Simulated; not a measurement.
# GaC (sextet): one geometry, many settings

What do other methods and options give for GaC (sextet) at this geometry, and how long do they take?

The runs use an electronic-structure code, Gaussian basis; the settings change from run to run.

16 further runs of the same task are left out: 1 for a known fault of the program, 8 that didn't finish, 7 set aside as unsound or not needed.

**1. What is computed**

The geometry is a PBE0/def2-TZVP stationary point (not a proven minimum) of the parent state, kept for this charge and spin. No spin-orbit coupling is included. The filled d shell of Ga may be among the frozen orbitals whatever the setting's name suggests; the logs give the count.

2 atoms, charge 0, spin multiplicity 6.

Atoms are counted from 1 here; the program's logs count them from 0.

Bond lengths: C1–Ga2 2.002 Å.

**2. CASSCF(7,6)/def2-SVP**

in.yaml

```yaml
crystal:
  periodic: [false, false, false]
  atoms:
    - {symbol: C, position_ang: [0.000000, 0.000000, 0.000000]}
    - {symbol: Ga, position_ang: [0.000000, 0.000000, 2.001600]}
basis:
  gaussian: {orbitals: def2-SVP}
magnetization: {spin_polarized: false, initial_magnetization: 5}
correlation: {active_space: {window: {electrons: 7, orbitals: 6}, states: [{multiplicity: 6, weights: [1, 1, 1]}]}}
accuracy: high
output: {forces: true}
```

Launch:

```console
dft run in.yaml --threads 1 --pin off --events-out ev --progress --plain --max-ram 2393MiB
```

Output:

```text
Functional definition: HF
  name "HF"
  cite "Fock, Z. Phys. 61, 126 (1930) doi:10.1007/BF01340294"
  parent pbe
  exchange = exact_x
  correlation = 0
800 factors; integrals over basis functions are off by at most 4.6e-9 eV
mean field evaluation 1: about -53349.2928 eV, gradient 1.0e1 eV
mean field evaluation 2: about -53349.3149 eV, gradient 1.0e1 eV
mean field evaluation 4: about -53350.5474 eV, gradient 2.2e0 eV
mean field evaluation 8: about -53350.6476 eV, gradient 4.2e-1 eV
mean field evaluation 16: about -53350.6521 eV, gradient 2.0e-6 eV
mean field evaluation 32: about -53350.6521 eV, gradient 2.5e-7 eV
mean field -53350.65210839 eV, -1960.6003026126 hartree, gradient 5.3e-8 eV, S^2 8.750000; 3 other end points of the search recorded, 0 dependent functions left out
reference -53350.65210839 eV, -1960.6003026126 hartree; 21, 16 occupied and 25, 30 virtual orbitals, 800 factors
state -53350.35687381 eV, -1960.5894529420 hartree
state -53343.70330509 eV, -1960.3449388015 hartree
state -53341.63834980 eV, -1960.2690530941 hartree
the calculation of the forces begins
Total energy: -53345.23284290 eV, -1960.4011482792 hartree
Atom 0 at     0.000000     0.000000     0.000000 Å, force     0.000000    -0.000000    -1.955492 eV/Å
Atom 1 at     0.000000     0.000000     2.001600 Å, force    -0.000000     0.000000     1.955492 eV/Å
Dipole moment:     0.000000     0.000000     0.300787 e Å
```

Run time: 4.7 s. Hardware: 1 thread of Arm Neoverse N1, shared host.

From the report: 6 determinants; active occupations (of the averaged states) 1.33, 1.33, 1.33, 1.00, 1.00, 1.00.

**3. BCCD(T) on UHF/cc-pVDZ**

in.yaml

```yaml
crystal:
  periodic: [false, false, false]
  atoms:
    - {symbol: C, position_ang: [0.000000, 0.000000, 0.000000]}
    - {symbol: Ga, position_ang: [0.000000, 0.000000, 2.001600]}
basis:
  gaussian: {orbitals: cc-pVDZ, point_charges: [{charge: 1.00, position_ang: [4.995, -0.928, 0.542]}]}
magnetization: {spin_polarized: true, initial_magnetization: 5}
correlation: {method: bccd_t, electrons: outside_noble_gas}
accuracy: high
scf: {omitted_lower_state_checks: [cluster_reference]}
```

Same command.

Output, cut to the lines that bear on the results:

```text
Functional definition: HF
  name "HF"
  cite "Fock, Z. Phys. 61, 126 (1930) doi:10.1007/BF01340294"
  parent pbe
[...]
796 factors; integrals over basis functions are off by at most 4.4e-9 eV
[...]
mean field -53357.68674300 eV, -1960.8588206662 hartree, gradient 3.2e-8 eV, S^2 8.758456; 4 other end points of the search recorded, 0 dependent functions left out
15 core orbitals not correlated: weight in the atoms' cores, before any rotation towards them, 0.997 or more for the frozen orbitals, at most 0.004 for the correlated occupied ones
reference -53357.68674300 eV, -1960.8588206662 hartree; 6, 1 occupied and 20, 25 virtual orbitals, 796 factors
second order -2.04761089 eV of doubles, -0.00000000 eV of singles
cycle   1  -2.43029872 eV  change   -3.8e-1 eV  update   5.4e-2
[...]
cycle  24  -2.59271074 eV  change  -1.0e-10 eV  update  3.0e-10
perturbative correction -0.07586703 eV, -0.0027880619 hartree
Total energy: -53360.35532077 eV, -1960.9568890903 hartree
Checks for a lower state left out: cluster_reference
```

It took 3.3 s on 1 thread of Arm Neoverse N1, shared host.

From the report: ⟨S²⟩ of the determinant 8.758 (pure sextet: 8.75); correlation -2.6686 eV; largest double amplitude 0.05.

**4. CASSCF(7,7)/def2-SVP**

in.yaml

```yaml
crystal:
  periodic: [false, false, false]
  atoms:
    - {symbol: C, position_ang: [0.000000, 0.000000, 0.000000]}
    - {symbol: Ga, position_ang: [0.000000, 0.000000, 2.001600]}
basis:
  gaussian: {orbitals: def2-SVP}
magnetization: {spin_polarized: false, initial_magnetization: 5}
correlation: {active_space: {window: {electrons: 7, orbitals: 7}}}
output: {forces: true}
```

Launched as before.

Output, cut to the lines that bear on the results:

```text
Functional definition: HF
  name "HF"
  cite "Fock, Z. Phys. 61, 126 (1930) doi:10.1007/BF01340294"
  parent pbe
[...]
463 factors; integrals over basis functions are off by at most 1.1e-3 eV
[...]
mean field -53350.65199614 eV, -1960.6002984873 hartree, gradient 3.0e-6 eV, S^2 8.750000; 4 other end points of the search recorded, 0 dependent functions left out
reference -53350.65199614 eV, -1960.6002984873 hartree; 21, 16 occupied and 25, 30 virtual orbitals, 463 factors
state -53351.07113336 eV, -1960.6157014962 hartree
[...]
Total energy: -53351.07113336 eV, -1960.6157014962 hartree
Atom 0 at     0.000000     0.000000     0.000000 Å, force     0.000000    -0.000000     0.021590 eV/Å
Atom 1 at     0.000000     0.000000     2.001600 Å, force    -0.000000     0.000000    -0.021590 eV/Å
Dipole moment:    -0.000000    -0.000000     0.227158 e Å
```

Run time: 3.9 s. Hardware: 1 thread of Arm Neoverse N1, shared host.

From the report: 49 determinants; active occupations 1.98, 1.00, 1.00, 1.00, 1.00, 1.00, 0.02.

**5. MP2 on ROHF/def2-mTZVP**

in.yaml

```yaml
crystal:
  periodic: [false, false, false]
  atoms:
    - {symbol: C, position_ang: [0.000000, 0.000000, 0.000000]}
    - {symbol: Ga, position_ang: [0.000000, 0.000000, 2.001600]}
basis:
  gaussian: {orbitals: def2-mTZVP, point_charges: [{charge: -1.00, position_ang: [3.172, -0.348, 0.421]}]}
magnetization: {spin_polarized: false, initial_magnetization: 5}
correlation: {method: mp2, electrons: outside_noble_gas}
output: {forces: true}
```

Launched as before.

Output, cut to the lines that bear on the results:

```text
Functional definition: HF
  name "HF"
  cite "Fock, Z. Phys. 61, 126 (1930) doi:10.1007/BF01340294"
  parent pbe
[...]
502 factors; integrals over basis functions are off by at most 8.8e-4 eV
[...]
mean field -53358.88692812 eV, -1960.9029266558 hartree, gradient 6.4e-6 eV, S^2 8.750000; 5 other end points of the search recorded, 0 dependent functions left out
[...]
15 core orbitals not correlated: weight in the atoms' cores, before any rotation towards them, 0.997 or more for the frozen orbitals, at most 0.004 for the correlated occupied ones
reference -53358.88692812 eV, -1960.9029266558 hartree; 6, 1 occupied and 34, 39 virtual orbitals, 502 factors
second order -2.16832575 eV of doubles, -0.04467264 eV of singles
[...]
Total energy: -53361.09992650 eV, -1960.9842528464 hartree
Atom 0 at     0.000000     0.000000     0.000000 Å, force    -0.244252     0.026797     0.469715 eV/Å
Atom 1 at     0.000000     0.000000     2.001600 Å, force     0.540860    -0.059338    -0.771642 eV/Å
Dipole moment:     0.283514    -0.031104     0.146651 e Å
```

It took 5.5 s on 1 thread of Arm Neoverse N1, shared host.

**6. CCSD(T) on UHF/cc-pVTZ**

in.yaml

```yaml
crystal:
  periodic: [false, false, false]
  atoms:
    - {symbol: C, position_ang: [0.000000, 0.000000, 0.000000]}
    - {symbol: Ga, position_ang: [0.000000, 0.000000, 2.001600]}
basis:
  gaussian: {orbitals: cc-pVTZ}
magnetization: {spin_polarized: true, initial_magnetization: 5}
hamiltonian: {pseudopotentials: {relativity: none}}
correlation: {method: ccsd_t, electrons: outside_noble_gas}
scf: {lower_state_search: off}
```

Launched as before.

Output, cut to the lines that bear on the results:

```text
Functional definition: HF
  name "HF"
  cite "Fock, Z. Phys. 61, 126 (1930) doi:10.1007/BF01340294"
  parent pbe
[...]
470 factors; integrals over basis functions are off by at most 1.4e-3 eV
[...]
mean field -53359.69662606 eV, -1960.9326825061 hartree, gradient 3.4e-6 eV, S^2 8.759192; 0 other end points of the search recorded, 0 dependent functions left out
15 core orbitals not correlated: weight in the atoms' cores, before any rotation towards them, 0.997 or more for the frozen orbitals, at most 0.005 for the correlated occupied ones
reference -53359.69662606 eV, -1960.9326825061 hartree; 6, 1 occupied and 52, 57 virtual orbitals, 470 factors
second order -2.59010273 eV of doubles, -0.00000000 eV of singles
cycle   1  -2.94234473 eV  change   -3.5e-1 eV  update   5.3e-2
[...]
cycle  10  -3.12122522 eV  change   -3.2e-6 eV  update   6.5e-6
perturbative correction -0.12226168 eV, -0.0044930338 hartree
Total energy: -53362.94011295 eV, -1961.0518784509 hartree
Checks for a lower state left out: stability, starts, cluster_reference, orbital_swaps, neighbouring_geometries, increment
```

It took 2.4 s on 1 thread of Arm Neoverse N1, shared host.

From the report: ⟨S²⟩ of the determinant 8.759 (pure sextet: 8.75); correlation -3.2435 eV; T1 0.028; largest double amplitude 0.04.

**7. CASSCF(5,6)/def2-mTZVP**

in.yaml

```yaml
crystal:
  periodic: [false, false, false]
  atoms:
    - {symbol: C, position_ang: [0.000000, 0.000000, 0.000000]}
    - {symbol: Ga, position_ang: [0.000000, 0.000000, 2.001600]}
basis:
  gaussian: {orbitals: def2-mTZVP, fitting: {mean_field: def2-universal-jkfit}}
magnetization: {spin_polarized: false, initial_magnetization: 5}
correlation: {active_space: {window: {electrons: 5, orbitals: 6}}}
accuracy: high
scf: {lower_state_search: light}
```

Same command.

Output:

```text
Functional definition: HF
  name "HF"
  cite "Fock, Z. Phys. 61, 126 (1930) doi:10.1007/BF01340294"
  parent pbe
  exchange = exact_x
  correlation = 0
341 factors; integrals over basis functions are off by at most 1.6e-1 eV
mean field evaluation 1: about -53357.0389 eV, gradient 1.1e1 eV
mean field evaluation 2: about -53358.2613 eV, gradient 7.6e0 eV
mean field evaluation 4: about -53358.4876 eV, gradient 9.2e-1 eV
mean field evaluation 8: about -53358.5150 eV, gradient 4.6e-8 eV
mean field evaluation 16: about -53357.0243 eV, gradient 8.9e0 eV
mean field -53358.51503647 eV, -1960.8892598896 hartree, gradient 4.6e-8 eV, S^2 8.750000; 3 other end points of the search recorded, 0 dependent functions left out
reference -53358.51503647 eV, -1960.8892598896 hartree; 21, 16 occupied and 34, 39 virtual orbitals, 341 factors
state -53358.51503647 eV, -1960.8892598896 hartree
Total energy: -53358.51503647 eV, -1960.8892598896 hartree
```

Run time: 2.6 s. Hardware: 1 thread of Arm Neoverse N1, shared host.

From the report: 6 determinants; active occupations 1.00, 1.00, 1.00, 1.00, 1.00, 0.00. With so small a space the active step adds no correlation: the energy is the mean field's.

**8. CCSD/pcseg-2**

in.yaml

```yaml
crystal:
  periodic: [false, false, false]
  atoms:
    - {symbol: C, position_ang: [0.000000, 0.000000, 0.000000]}
    - {symbol: Ga, position_ang: [0.000000, 0.000000, 2.001600]}
basis:
  gaussian: {orbitals: pcseg-2}
magnetization: {spin_polarized: true, initial_magnetization: 5}
hamiltonian: {xc: {name: PBE0}, pseudopotentials: {relativity: scalar}}
correlation: {method: ccsd, electrons: outside_noble_gas, diis_vectors: 12}
```

The command is unchanged.

Output, cut to the lines that bear on the results:

```text
Functional definition: PBE0
  name "PBE0"
  cite "Adamo & Barone, J. Chem. Phys. 110, 6158 (1999) doi:10.1063/1.478522"
  cite "Perdew, Burke & Ernzerhof, Phys. Rev. Lett. 77, 3865 (1996) doi:10.1103/PhysRevLett.77.3865"
  parent pbe
[...]
479 factors; integrals over basis functions are off by at most 1.0e-3 eV
[...]
mean field -53810.70262042 eV, -1977.5068470960 hartree, gradient 1.7e-6 eV, S^2 8.753901; 2 other end points of the search recorded, 0 dependent functions left out
15 core orbitals not correlated: weight in the atoms' cores, before any rotation towards them, 0.995 or more for the frozen orbitals, at most 0.006 for the correlated occupied ones
reference -53770.72186592 eV, -1976.0375814682 hartree; 6, 1 occupied and 52, 57 virtual orbitals, 479 factors
second order -2.75161384 eV of doubles, -0.15383929 eV of singles
cycle   1  -3.16437056 eV  change   -2.6e-1 eV  update   4.5e-2
[...]
cycle  10  -3.27949603 eV  change   -9.3e-7 eV  update   8.2e-6
Total energy: -53774.00136195 eV, -1976.1581007246 hartree
Relativity: scalar
```

Run time: 7 s. Hardware: 1 thread of Arm Neoverse N1, shared host.

From the report: ⟨S²⟩ of the determinant 8.754 (pure sextet: 8.75); correlation -3.2795 eV; T1 0.019; largest double amplitude 0.05. The orbitals are Kohn-Sham ones, so correlation energy and T1 don't compare with those on Hartree-Fock orbitals.

**9. CCSD(T) on UHF/def2-SVPD**

in.yaml

```yaml
crystal:
  periodic: [false, false, false]
  atoms:
    - {symbol: C, position_ang: [0.000000, 0.000000, 0.000000]}
    - {symbol: Ga, position_ang: [0.000000, 0.000000, 2.001600]}
basis:
  gaussian: {orbitals: def2-SVPD, fitting: {mean_field: def2-universal-jkfit}}
magnetization: {spin_polarized: true, initial_magnetization: 5}
hamiltonian: {pseudopotentials: {relativity: scalar}}
correlation: {method: ccsd_t, electrons: outside_noble_gas, diis_vectors: 12}
scf: {lower_state_search: off}
```

Same command.

Output, cut to the lines that bear on the results:

```text
Functional definition: HF
  name "HF"
  cite "Fock, Z. Phys. 61, 126 (1930) doi:10.1007/BF01340294"
  parent pbe
[...]
341 factors; integrals over basis functions are off by at most 2.0e-1 eV
[...]
mean field -53760.71977639 eV, -1975.6700114575 hartree, gradient 1.2e-6 eV, S^2 8.761289; 0 other end points of the search recorded, 0 dependent functions left out
15 core orbitals not correlated: weight in the atoms' cores, before any rotation towards them, 0.996 or more for the frozen orbitals, at most 0.005 for the correlated occupied ones
reference -53760.71977639 eV, -1975.6700114575 hartree; 6, 1 occupied and 37, 42 virtual orbitals, 341 factors
second order -2.11575224 eV of doubles, -0.00000000 eV of singles
cycle   1  -2.46930499 eV  change   -3.5e-1 eV  update   5.5e-2
[...]
cycle  10  -2.65551856 eV  change   -4.9e-6 eV  update   8.1e-6
perturbative correction -0.08866956 eV, -0.0032585463 hartree
Total energy: -53763.46396451 eV, -1975.7708585111 hartree
Relativity: scalar
Checks for a lower state left out: stability, starts, cluster_reference, orbital_swaps, neighbouring_geometries, increment
```

It took 1.2 s on 1 thread of Arm Neoverse N1, shared host.

From the report: ⟨S²⟩ of the determinant 8.761 (pure sextet: 8.75); correlation -2.7442 eV; T1 0.028; largest double amplitude 0.04.

**10. CCSD(T) on ROHF/cc-pVTZ**

in.yaml

```yaml
crystal:
  periodic: [false, false, false]
  atoms:
    - {symbol: C, position_ang: [0.000000, 0.000000, 0.000000]}
    - {symbol: Ga, position_ang: [0.000000, 0.000000, 2.001600]}
basis:
  gaussian: {orbitals: cc-pVTZ, fitting: {mean_field: def2-universal-jkfit}, point_charges: [{charge: -1.00, position_ang: [2.563, 0.642, -0.036]}]}
magnetization: {spin_polarized: false, initial_magnetization: 5}
hamiltonian: {pseudopotentials: {relativity: none}}
correlation: {method: ccsd_t, electrons: outside_noble_gas}
scf: {lower_state_search: full}
```

Same command.

Output, cut to the lines that bear on the results:

```text
Functional definition: HF
  name "HF"
  cite "Fock, Z. Phys. 61, 126 (1930) doi:10.1007/BF01340294"
  parent pbe
[...]
341 factors; integrals over basis functions are off by at most 3.4e-1 eV
[...]
mean field -53360.02715268 eV, -1960.9448291356 hartree, gradient 1.6e-6 eV, S^2 8.750000; 12 other end points of the search recorded, 0 dependent functions left out
[...]
determinant -53360.02715268 eV, -1960.9448291356 hartree, with singles and doubles -53363.25958755 eV, -1961.0636189260 hartree
determinant -53359.76086074 eV, -1960.9350430874 hartree, with singles and doubles -53362.99318292 eV, -1961.0538287363 hartree
determinant -53356.55699942 eV, -1960.8173033553 hartree, with singles and doubles -53360.09747491 eV, -1960.9474134298 hartree
determinant -53360.02715268 eV, -1960.9448291356 hartree, with singles and doubles -53363.25042458 eV, -1961.0632821932 hartree
determinant -53359.76086074 eV, -1960.9350430874 hartree, with singles and doubles -53362.98237922 eV, -1961.0534317076 hartree
15 core orbitals not correlated: weight in the atoms' cores, before any rotation towards them, 0.998 or more for the frozen orbitals, at most 0.004 for the correlated occupied ones
reference -53360.02715268 eV, -1960.9448291356 hartree; 6, 1 occupied and 52, 57 virtual orbitals, 341 factors
second order -2.65198913 eV of doubles, -0.04352545 eV of singles
cycle   1  -3.22327241 eV  change   -5.1e-7 eV  update   1.5e-6
perturbative correction -0.13538371 eV, -0.0049752596 hartree
Total energy: -53363.38580880 eV, -1961.0682574715 hartree
```

Wall time 20 s (1 thread of Arm Neoverse N1, shared host).

From the report: correlation -3.3587 eV; T1 0.032; largest double amplitude 0.04.

**11. The runs in one table**

| level | correlated | functions | energy (eV) | time |
| --- | --- | --- | --- | --- |
| CASSCF(7,6)/def2-SVP (mean of several states) |  | 46 | -53345.2328 | 4.7 s |
| BCCD(T) on UHF/cc-pVDZ (beside a point charge) | outside noble gas | 41 | -53360.3553 | 3.3 s |
| CASSCF(7,7)/def2-SVP |  | 46 | -53351.0711 | 3.9 s |
| MP2 on ROHF/def2-mTZVP (beside a point charge) | outside noble gas | 55 | -53361.0999 | 5.5 s |
| CCSD(T) on UHF/cc-pVTZ | outside noble gas | 73 | -53362.9401 | 2.4 s |
| CASSCF(5,6)/def2-mTZVP |  | 55 | -53358.5150 | 2.6 s |
| CCSD/pcseg-2 (on PBE0 orbitals, relativity set) | outside noble gas | 73 | -53774.0014 | 7 s |
| CCSD(T) on UHF/def2-SVPD (relativity set) | outside noble gas | 58 | -53763.4640 | 1.2 s |
| CCSD(T) on ROHF/cc-pVTZ (beside a point charge) | outside noble gas | 73 | -53363.3858 | 20 s |

**12. Outcome**

| quantity | value |
| --- | --- |
| runs | 9 |
| quickest | CCSD(T) on UHF/def2-SVPD (relativity set), 1.2 s |
| slowest | CCSD(T) on ROHF/cc-pVTZ (beside a point charge), 20 s |

Total energies in different bases, with other cores or another treatment of relativity can't be set against each other. CCSD(T) on ROHF/cc-pVTZ (beside a point charge) took 17 times as long as CCSD(T) on UHF/def2-SVPD (relativity set); the jobs differ in more than the method.
